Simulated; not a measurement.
# SrCuTeF: a trial structure relaxed

Where does SrCuTeF go from the start given, structure listed in a database for this formula (P4/nmm, No. 129)?

Computed with an electronic-structure code (DFT PBEsol, scalar-relativistic, plane waves, PAW, unless a step's input says otherwise).

## (1) The system as given

The structure is tetragonal, space group P4/nmm (No. 129). The conventional cell has a = 4.276 Å, b = 4.276 Å, c = 9.222 Å, α = 90.00°, β = 90.00°, γ = 90.00°. Sr (site symmetry 4mm) is surrounded by 4 F at 2.53 Å. Cu (site symmetry -4m2) has 4 Te at 2.67 Å and 4 Cu at 3.02 Å in its first shell of neighbours. Around Te (site symmetry 4mm) lie 4 Cu at 2.67 Å. F (site symmetry -4m2) is surrounded by 4 Sr at 2.53 Å.

Coordinates:

```
Sr Cu Te F
1.0
     4.27637    0.00000    0.00000
     0.00000    4.27637    0.00000
     0.00000    0.00000    9.22155
Sr Cu Te F
2 2 2 2
Direct
  0.00000 0.50000 0.85253
  0.50000 0.00000 0.14747
  0.50000 0.50000 0.50000
  0.00000 0.00000 0.50000
  0.00000 0.50000 0.32626
  0.50000 0.00000 0.67374
  0.50000 0.50000 0.00000
  0.00000 0.00000 0.00000
```

## (2) Probe: one point at the start

Contents of input.yaml:

```yaml
crystal:
  lattice:
    - [4.276366, 0.0, 0.0]
    - [0.0, 4.276366, 0.0]
    - [0.0, 0.0, 9.221553]
  atoms:
    - { symbol: Sr, position: [0.0, 0.5, 0.852534] }
    - { symbol: Sr, position: [0.5, 0.0, 0.147466] }
    - { symbol: Cu, position: [0.5, 0.5, 0.5], spin: 1.0 }
    - { symbol: Cu, position: [0.0, 0.0, 0.5], spin: 1.0 }
    - { symbol: Te, position: [0.0, 0.5, 0.326257] }
    - { symbol: Te, position: [0.5, 0.0, 0.673743] }
    - { symbol: F, position: [0.5, 0.5, 0.0] }
    - { symbol: F, position: [0.0, 0.0, 0.0] }
basis:
  ecutwfc: 420
kpoints:
  mp_grid: { grid: [4, 4, 2] }
hamiltonian:
  xc: pbesol
scf:
  occupations: { method: gaussian, width: 0.1 }
  lower_state_search: "off"
output:
  forces: true
  stress: true
  eigenvalues: true
  populations: true
magnetization:
  spin_polarized: true
```

Run with:

```bash
$ dft run input.yaml --threads 1 --pin off --max-ram 2560MiB --backend cpu --events-out ev --progress --plain --runs-dir out
```

What it wrote (excerpt; [...] marks lines left out):

```text
Warning: RAYON_NUM_THREADS=1 ignored (pool sized by the plan → 1); use --threads N
[...]
Pseudopotentials: kind: paw
Pseudopotential: Sr, paw, valence charge 10, recommended cutoff 420 eV (normal), Sr.paw
Pseudopotential: Cu, paw, valence charge 19, recommended cutoff 420 eV (normal), Cu.paw
Pseudopotential: Te, paw, valence charge 16, recommended cutoff 420 eV (normal), Te.paw
Pseudopotential: F, paw, valence charge 7, recommended cutoff 420 eV (normal), F.paw
Functional definition: PBEsol
[...]
Crystal: 8 atoms, lattice volume = 168.637 Å³
Basis set: ecut = 420 eV, 3311 PW (Γ), exchange–correlation on 60×60×128 points (8 copies of the dense FFT grid, shifted against one another)
Bands: 64, of which v1, the nominal top of the filled ones, is band 52 counted from 1 (51 counted from 0)
Symmetry: 16 space group operations
Space group: P4/nmm (ITA 129), of the structure as read, at distance tolerance 5.5e-5 Å
Magnetic group: BNS 129.411 (UNI 1071), of the structure as read, at distance tolerance 5.5e-5 Å
k-points: 12 of 32
[...]
Starting moments: Σ|m| = 2 μB on 2 of 8 sites
[...]
SCF iter   1: F=—  HF=-35590.652041 eV  |F-HF|=—  |Δ(HF+E_count)|=         —  Δρ=1.36e-1 (↑1.36e-1 ↓1.26e-1)  dr2=1.22e2  dr2_m=3.18e0  M=0.253 μB ∫|m|=0.383 μB  β_m=0.30  ethr=3.10e-3  ⟨swp⟩=8.9  Hψ=7260  notcnv=0  defer=2
[...]
spin=Collinear: Kerker preconditioning applied to the charge; magnetization (m = ρ↑ − ρ↓) channel mixes plain (no charge-response kernel on spin).
[...]
WARN: the starting moments were not kept: the SCF closed with an absolute magnetisation of 1.1e-5 μB, where they sum to 2 μB in size (2 sites). That is at most 0.1 of that sum. Measured as dr2_m measures the in/out step, that magnetisation stands 1.3e-11 eV from none, at or under the [...]
SCF converged after 15 iterations
Magnetization: 0.0000 μB (52.0000 up, 52.0000 down)
Absolute magnetization: 0.0000 μB (∫|ρ↑−ρ↓|, with the PAW one-centre terms)
Spin contamination: 0.0000 ħ² per cell (⟨S²⟩ above its minimum at these occupations)
[...]
Free energy (F): -35575.497684 eV
[...]
E sigma→0 (E₀):  -35575.497684 eV
Fermi energy:    10.713473 eV
[...]
--- Forces (eV/Å), atoms counted from 1 ---
  atom   1  Sr     0.00000000     0.00000000     0.12445856
  atom   2  Sr     0.00000000     0.00000000    -0.12445856
  atom   3  Cu     0.00000000     0.00000000     0.00000000
  atom   4  Cu     0.00000000     0.00000000     0.00000000
  atom   5  Te     0.00000000     0.00000000     0.15672086
  atom   6  Te     0.00000000     0.00000000    -0.15672086
  atom   7  F      0.00000000     0.00000000     0.00000000
  atom   8  F      0.00000000     0.00000000     0.00000000
[...]
--- Stress (GPa, compression-positive) ---
       -3.242935       0.000000       0.000000
        0.000000      -3.242935       0.000000
        0.000000       0.000000      -2.930718
  P = ⅓ Tr σ = -3.1389 GPa (-31.389 kbar)
--- Band table (eV; the first three rows and the last of 24) ---
[...]
--- Löwdin populations: 8 sites ---
  site symbol       q [e]    m [muB]
     0     Sr      8.3565     0.0000
     1     Sr      8.3565     0.0000
     2     Cu     18.5610     0.0000
     3     Cu     18.5610     0.0000
     4     Te     16.8932    -0.0000
     5     Te     16.8932    -0.0000
     6      F      7.7693    -0.0000
     7      F      7.7693    -0.0000
  spilling = 0.008078 (of n_electrons = 104.000000)
```

It took 35 s on 1 thread of Arm Neoverse V2, shared host; peak memory 0.57 GiB.

By site:

| atom | Löwdin electrons |
| --- | --- |
| Sr1 | 8.36 |
| Sr2 | 8.36 |
| Cu3 | 18.56 |
| Cu4 | 18.56 |
| Te5 | 16.89 |
| Te6 | 16.89 |
| F7 | 7.77 |
| F8 | 7.77 |

The Löwdin counts miss 0.84 of the 104 electrons, which the atomic orbitals do not span, so they are no charges.

The probe gives pressure -3.1 GPa, largest force 0.16 eV/Å, gap on this mesh 1.45 eV. The gap decides the next run's mesh: 6×6×4 points and a smearing of 0.02 eV.

## (3) Full relaxation

Contents of input.yaml:

```yaml
crystal:
  lattice:
    - [4.276366, 0.0, 0.0]
    - [0.0, 4.276366, 0.0]
    - [0.0, 0.0, 9.221553]
  atoms:
    - { symbol: Sr, position: [0.0, 0.5, 0.852534] }
    - { symbol: Sr, position: [0.5, 0.0, 0.147466] }
    - { symbol: Cu, position: [0.5, 0.5, 0.5] }
    - { symbol: Cu, position: [0.0, 0.0, 0.5] }
    - { symbol: Te, position: [0.0, 0.5, 0.326257] }
    - { symbol: Te, position: [0.5, 0.0, 0.673743] }
    - { symbol: F, position: [0.5, 0.5, 0.0] }
    - { symbol: F, position: [0.0, 0.0, 0.0] }
basis:
  ecutwfc: 420
kpoints:
  mp_grid: { grid: [6, 6, 4] }
hamiltonian:
  xc: pbesol
scf:
  occupations: { method: gaussian, width: 0.02 }
output:
  forces: true
  stress: true
  eigenvalues: true
relax:
  adjacent_minimum: "off"
  f_tol: 0.01
  max_steps: 80
  cell: { stress_tol: 0.05 }
```

Run with:

```bash
$ dft run input.yaml --threads 1 --pin off --max-ram 2560MiB --backend cpu --events-out ev --progress --plain --runs-dir out
```

What it wrote:

```text
Warning: RAYON_NUM_THREADS=1 ignored (pool sized by the plan → 1); use --threads N
Engine: dft, aarch64-unknown-linux-gnu
Pseudopotentials: kind: paw
Pseudopotential: Sr, paw, valence charge 10, recommended cutoff 420 eV (normal), Sr.paw
Pseudopotential: Cu, paw, valence charge 19, recommended cutoff 420 eV (normal), Cu.paw
Pseudopotential: Te, paw, valence charge 16, recommended cutoff 420 eV (normal), Te.paw
Pseudopotential: F, paw, valence charge 7, recommended cutoff 420 eV (normal), F.paw
Functional definition: PBEsol
  exchange = pbesol_x
  correlation = pbesol_c
Crystal: 8 atoms, lattice volume = 168.637 Å³
Basis set: ecut = 420 eV, 3311 PW (Γ), exchange–correlation on 60×60×128 points (8 copies of the dense FFT grid, shifted against one another)
Bands: 63, of which v1, the nominal top of the filled ones, is band 52 counted from 1 (51 counted from 0)
Symmetry: 16 space group operations
Space group: P4/nmm (ITA 129), of the structure as read, at distance tolerance 5.5e-5 Å
k-points: 30 of 144
Non-local potential: Sr, projectors of the file, l = 0: 3, l = 1: 2, l = 2: 2
Non-local potential: Cu, projectors of the file, l = 0: 3, l = 1: 2, l = 2: 3, l = 3: 1
Non-local potential: Te, projectors of the file, l = 0: 2, l = 1: 2, l = 2: 2, l = 3: 2
Non-local potential: F, projectors of the file, l = 0: 2, l = 1: 2, l = 2: 1
PAW form: soft (Blöchl's): semilocal exchange-correlation on the pseudo side does not see the compensation charge
PAW frozen core: Sr, regenerated for the run's functional, and the local potential with it (the file was generated under x = pbe(κ = 0.804, μ = 0.2195149727645171), c = pbe(β = 0.06672455060314922))
PAW frozen core: Cu, regenerated for the run's functional, and the local potential with it (the file was generated under x = pbe(κ = 0.804, μ = 0.2195149727645171), c = pbe(β = 0.06672455060314922))
PAW frozen core: Te, regenerated for the run's functional, and the local potential with it (the file was generated under x = pbe(κ = 0.804, μ = 0.2195149727645171), c = pbe(β = 0.06672455060314922))
PAW frozen core: F, regenerated for the run's functional, and the local potential with it (the file was generated under x = pbe(κ = 0.804, μ = 0.2195149727645171), c = pbe(β = 0.06672455060314922))
PAW one-centre angular grid: Sr, 110 points (default); XC on 64 Gauss nodes
PAW one-centre angular grid: Cu, 590 points (default); XC on 64 Gauss nodes
PAW one-centre angular grid: Te, 590 points (default); XC on 64 Gauss nodes
PAW one-centre angular grid: F, 110 points (default); XC on 64 Gauss nodes
Initial density: superposition of atomic densities (neutral atoms: chi_scale 0, normalization atom), corrected by the library's trained network
Initial wavefunctions: pseudopotential atomic-orbital guess
Functional: x = pbesol(κ = 0.804, μ = 0.12345679012345678), c = pbesol(β = 0.046)
SCF iter   1: F=—  HF=-35575.585030 eV  |F-HF|=—  |Δ(HF+E_count)|=         —  Δρ=1.04e-2  dr2=1.22e-1  ethr=1.77e-3  ⟨swp⟩=9.4  Hψ=8985  notcnv=0  defer=4
preconditioner: auto → Resta (q_TF=auto, 2.517 Å⁻¹)  ε∞=5.3  [insulator: Δε(μ)=1.400 eV  Ē_g=10.658 eV  σ=0.020 eV  W_gap=1.00  n_scr=46 (ndim 8)  ℏωp=22.1 eV  f_vac=0.016  D(μ)=0.00/eV (n_scr^D=0)  ε∞_Penn≈5.3]
SCF iter   2: F=—  HF=-35575.567697 eV  |F-HF|=—  |Δ(HF+E_count)|=   1.73e-2  Δρ=5.50e-3  dr2=3.57e-2  ethr=1.17e-4  ⟨swp⟩=2.4  Hψ=3762  notcnv=0  defer=175
SCF iter   3: F=—  HF=-35575.560235 eV  |F-HF|=—  |Δ(HF+E_count)|=   7.46e-3  Δρ=2.96e-3  dr2=1.21e-2  ethr=3.44e-5  ⟨swp⟩=2.3  Hψ=3439  notcnv=0  defer=175
SCF iter   4: F=—  HF=-35575.558469 eV  |F-HF|=—  |Δ(HF+E_count)|=   1.77e-3  Δρ=1.06e-3  dr2=2.48e-3  ethr=1.16e-5  ⟨swp⟩=2.0  Hψ=2192  notcnv=0  defer=175
SCF iter   5: F=—  HF=-35575.558142 eV  |F-HF|=—  |Δ(HF+E_count)|=   3.27e-4  Δρ=2.60e-4  dr2=1.56e-4  ethr=2.38e-6  ⟨swp⟩=2.0  Hψ=2401  notcnv=0  defer=175
SCF iter   6: F=—  HF=-35575.558153 eV  |F-HF|=—  |Δ(HF+E_count)|=   1.11e-5  Δρ=1.39e-4  dr2=2.32e-5  ethr=1.50e-7  ⟨swp⟩=2.0  Hψ=2585  notcnv=0  defer=175
SCF iter   7: F=—  HF=-35575.558035 eV  |F-HF|=—  |Δ(HF+E_count)|=   1.19e-4  Δρ=3.60e-5  dr2=1.78e-6  ethr=2.23e-8  ⟨swp⟩=2.0  Hψ=2395  notcnv=0  defer=175
SCF iter   8: F=—  HF=-35575.558035 eV  |F-HF|=—  |Δ(HF+E_count)|=   3.09e-7  Δρ=1.60e-5  dr2=4.29e-7  ethr=1.71e-9  ⟨swp⟩=2.3  Hψ=2844  notcnv=0  defer=175
SCF iter   9: F=-35575.558035 eV  HF=-35575.558035 eV  |F-HF|=5.65e-9  |Δ(HF+E_count)|=   1.76e-9  Δρ=3.74e-6  dr2=2.19e-8  ethr=9.62e-11  ⟨swp⟩=10.6  Hψ=9851  notcnv=0
SCF 1 converged in 9 iterations: F = -35575.558035 eV  dr2 = 2.19e-8
relax step   1: F+E_penalty+E_count = -35575.55803506 eV  Δ(F+E_penalty+E_count) = +0.000e0 eV  max|allowed force component| = 2.064e-1 eV/Å  Δτ_max = 0.0000 Å  P = -3.198 GPa  Ω = 168.637 Å³  (9 SCF iters, dr2 threshold 1.00e-7 eV, accepted)
[... from here on, the SCF cycles and remarks between the steps are left out ...]
relax step   2: F+E_penalty+E_count = -35575.40823955 eV  Δ(F+E_penalty+E_count) = +1.498e-1 eV  max|allowed force component| = 6.432e-1 eV/Å  Δτ_max = 0.1092 Å  P = +4.518 GPa  Ω = 147.841 Å³  energy of the carried Pulay correction = +2.582e-2 eV  (8 SCF iters, dr2 threshold 8.00e-7 eV, rejected (line search))
relax step   3: F+E_penalty+E_count = -35575.65231680 eV  Δ(F+E_penalty+E_count) = -9.428e-2 eV  max|allowed force component| = 1.271e-1 eV/Å  Δτ_max = 0.0160 Å  P = -0.662 GPa  Ω = 161.340 Å³  energy of the carried Pulay correction = +8.688e-3 eV  (13 SCF iters, accepted)
relax step   4: F+E_penalty+E_count = -35575.65765884 eV  Δ(F+E_penalty+E_count) = -5.342e-3 eV  max|allowed force component| = 5.172e-2 eV/Å  Δτ_max = 0.0034 Å  P = +0.001 GPa  Ω = 159.861 Å³  energy of the carried Pulay correction = +1.050e-2 eV  (7 SCF iters, dr2 threshold 8.00e-7 eV, accepted)
relax step   5: F+E_penalty+E_count = -35575.65809838 eV  Δ(F+E_penalty+E_count) = -4.395e-4 eV  max|allowed force component| = 9.425e-3 eV/Å  Δτ_max = 0.0059 Å  P = -0.009 GPa  Ω = 159.950 Å³  energy of the carried Pulay correction = +1.039e-2 eV  (6 SCF iters, dr2 threshold 1.67e-7 eV, accepted)
relax step   6: F+E_penalty+E_count = -35575.65821850 eV  Δ(F+E_penalty+E_count) = -1.201e-4 eV  max|allowed force component| = 1.031e-3 eV/Å  Δτ_max = 0.0010 Å  P = -0.001 GPa  Ω = 159.922 Å³  energy of the carried Pulay correction = +1.042e-2 eV  (6 SCF iters, dr2 threshold 1.46e-8 eV, accepted)
relax step   7: F+E_penalty+E_count = -35575.65029542 eV  Δ(F+E_penalty+E_count) = +7.923e-3 eV  max|allowed force component| = 1.437e-3 eV/Å  Δτ_max = 0.0000 Å  P = -0.086 GPa  Ω = 159.922 Å³  stress off target by 1.16e-1 GPa  SCF on the basis re-selected at this cell (its energy is not comparable with the rows above)  (8 SCF iters)
relax step   8: F+E_penalty+E_count = -35575.65071505 eV  Δ(F+E_penalty+E_count) = -4.196e-4 eV  max|allowed force component| = 1.583e-3 eV/Å  Δτ_max = 0.0015 Å  P = +0.001 GPa  Ω = 159.655 Å³  energy of the carried Pulay correction = +3.261e-4 eV  (6 SCF iters, dr2 threshold 3.34e-8 eV, accepted)
relax step   9: F+E_penalty+E_count = -35575.65040911 eV  Δ(F+E_penalty+E_count) = +3.059e-4 eV  max|allowed force component| = 1.619e-3 eV/Å  Δτ_max = 0.0000 Å  P = -0.001 GPa  Ω = 159.655 Å³  stress off target by 5.31e-3 GPa  SCF on the basis re-selected at this cell (its energy is not comparable with the rows above)  (7 SCF iters)
basis re-selected at this cell: Δ(F+E_penalty+E_count) = +3.059e-4 eV, ΔP = -0.002 GPa vs the last step (what re-selecting the basis moved, of the pressure what is left beyond the Pulay correction that the steps carried, after the strain that the cell walked since its last selection, with what the two solves' SCF thresholds leave and, on support functions, any second-order correction that the steps lacked; it is no measure of the basis error at this ecutwfc). This SCF's stress stands 5.31e-3 GPa from its target on what of the cell is left free (relax.cell.stress_tol is 5.00e-2 GPa) and its largest allowed force component is 1.62e-3 eV/Å (relax.f_tol is 1.00e-2 eV/Å): within both
SCF converged after 7 iterations
Free energy (F): -35575.650409 eV
Harris-Foulkes:  -35575.650409 eV  (|F-HF|=2.18e-11)
Internal energy: -35575.650409 eV  (E = F + TS)
E sigma→0 (E₀):  -35575.650409 eV
Fermi energy:    11.496919 eV
--- Per-component energies (eV) ---
  E_band       = -1547.503592
  E_kinetic    = 1871.647444
  E_local      = -17842.690995  (includes V_loc(G=0)·N_el)
  E_nonlocal   = 741.775540
  E_hartree    = 8278.786726
  E_xc         = -927.243092
  E_vxc        = -967.649042  (∫ρ·V_xc dr)
  E_paw        = -18116.939130  (= ΣΔE_a)
  E_vpaw       = -1908.164202  (= ΣTr[D̂ρ^β])
  E_aug_tail   = 0.004195  (compensation charges beyond the density's cutoff)
  E_ewald      = -9582.506713
  E_core_change = 1.515615  (= ΣΔE_core)
  E_smearing   = -0.000000  (= −TS)
  E_closure    = 0.000000  (closes the sum)
  Σ components = -35575.650409   (vs F -35575.650409, Δ=0.00e0)
--- Forces (eV/Å), atoms counted from 1 ---
  atom   1  Sr    -0.00000000     0.00000000     0.00095904
  atom   2  Sr    -0.00000000     0.00000000    -0.00095904
  atom   3  Cu     0.00000000     0.00000000     0.00000000
  atom   4  Cu     0.00000000     0.00000000     0.00000000
  atom   5  Te     0.00000000     0.00000000     0.00161872
  atom   6  Te     0.00000000     0.00000000    -0.00161872
  atom   7  F      0.00000000     0.00000000     0.00000000
  atom   8  F      0.00000000     0.00000000     0.00000000
  max |Σ_I F_I| component: 3.47e-17 eV/Å
--- Stress (GPa, compression-positive) ---
        0.001874       0.000000       0.000000
        0.000000       0.001874       0.000000
        0.000000       0.000000      -0.005313
  P = ⅓ Tr σ = -0.0005 GPa (-0.005 kbar)
--- Band table (eV; the first three rows and the last of 30) ---
  k-point 0: bands = ["-101.1023", "-101.1014", "-58.6583", "-58.6568", "-58.6541", "-58.6541", "-58.6457", "-58.6457", "-25.8921", "-25.8921", "-25.8912", "-25.8912", "-25.8841", "-25.8834", "-25.8813", "-25.8812", "-25.8797", "-25.8793", "-24.5137", "-24.4642", "-13.7500", "-13.4337", "-6.6213", "-6.6213", "-6.5316", "-6.4791", "-6.4791", "-6.4021", "-1.5346", "-0.7459", "4.2333", "4.2847", "4.2847", "4.5465", "5.2438", "5.2438", "5.5251", "6.8455", "7.0406", "7.0406", "7.6202", "7.6202", "7.6689", "8.3110", "8.4167", "8.6709", "8.9727", "8.9727", "9.0007", "9.8600", "10.7821", "10.7821", "12.2116", "12.4771", "12.8350", "13.3260", "14.9469", "15.0729", "15.5413", "15.6242", "15.6242", "15.9087", "16.0004"]
[... 3 lines left out ...]
--- Relaxed structure (7 steps of the walk, 6 accepted, 2 SCFs on fresh bases) ---
  F+E_penalty+E_count = -35575.65040911 eV   max|allowed force component| = 1.619e-3 eV/Å   (the final SCF, on the basis selected at the relaxed cell)
  cell:  # Å, volume = 159.6547 Å³
    - [4.197896475376629, 0.0, 0.0]
    - [0.0, 4.197896475376629, 0.0]
    - [0.0, 0.0, 9.059793074684139]
  atoms:
    - { symbol: Sr, position: [-5.54161316233861e-36, 0.5, 0.8522017300275778] }
    - { symbol: Sr, position: [0.5, 9.675832505670589e-37, 0.14779826997242235] }
    - { symbol: Cu, position: [0.5, 0.5, 0.5] }
    - { symbol: Cu, position: [-2.7268255243253476e-36, -2.5509012969495185e-36, 0.5] }
    - { symbol: Te, position: [5.013840480211123e-36, 0.5, 0.32533630816259546] }
    - { symbol: Te, position: [0.5, 1.6712801600703745e-36, 0.6746636918374045] }
    - { symbol: F, position: [0.5, 0.5, 0.0] }
    - { symbol: F, position: [3.606446661204492e-36, 2.638863410637433e-37, 0.0] }
```

It took 4 min on 1 thread of Arm Neoverse V2, shared host; peak memory 0.58 GiB.

Step by step:

```csv
step,E - E(step 1) (eV/cell),largest force component (eV/Å),pressure (GPa),volume (Å³)
1,0.0000,0.2064,-3.20,168.64
2,0.1498,0.6432,4.52,147.84
3,-0.0943,0.1271,-0.66,161.34
4,-0.0996,0.0517,0.00,159.86
5,-0.1001,0.0094,-0.01,159.95
6,-0.1002,0.0010,0.00,159.92
7,-0.0923,0.0014,-0.09,159.92
8,-0.0927,0.0016,0.00,159.65
9,-0.0924,0.0016,0.00,159.65
```

Step 1 is the start. Steps 7, 9 each repeat the geometry before them on a plane-wave basis chosen anew, so the energy can jump there without any move. Step 2 was tried and not accepted.

|  | before | after | change |
| --- | --- | --- | --- |
| a (Å) | 4.276 | 4.198 | -1.8 % |
| b (Å) | 4.276 | 4.198 | -1.8 % |
| c (Å) | 9.222 | 9.060 | -1.8 % |
| volume (Å³/atom) | 21.08 | 19.96 | -5.3 % |
| shortest distance (Å) | 2.534 | 2.490 | -1.7 % |
| space group (0.01 Å) | P4/nmm | P4/nmm | same |

The run keeps the 16 symmetry operations of the start, so it could not have lowered the symmetry.

## (4) Results

Formation energies count from the elements, computed with the same settings in runs not shown here.

| quantity | value |
| --- | --- |
| cell | a = 4.198 Å, b = 4.198 Å, c = 9.060 Å, α = 90.00°, β = 90.00°, γ = 90.00° |
| space group | P4/nmm (No. 129) |
| volume | 19.96 Å³/atom |
| gap on the mesh | 1.43 eV |
| formation energy from the elements | -1.921 eV/atom |

In words: The space group stayed P4/nmm, and from the first guess the volume went from 21.08 to 19.96 Å³/atom. With -1.92 eV/atom it lies under the elements, which doesn't yet make it stable against other compounds of them. Spin-orbit coupling is left out, which matters for the bands of Te.

These are semilocal Kohn-Sham gaps, which aren't the measured quantity. Such gaps usually fall short of the measured ones; spin-orbit coupling, left out here, narrows gaps with Te, so the two errors partly cancel.
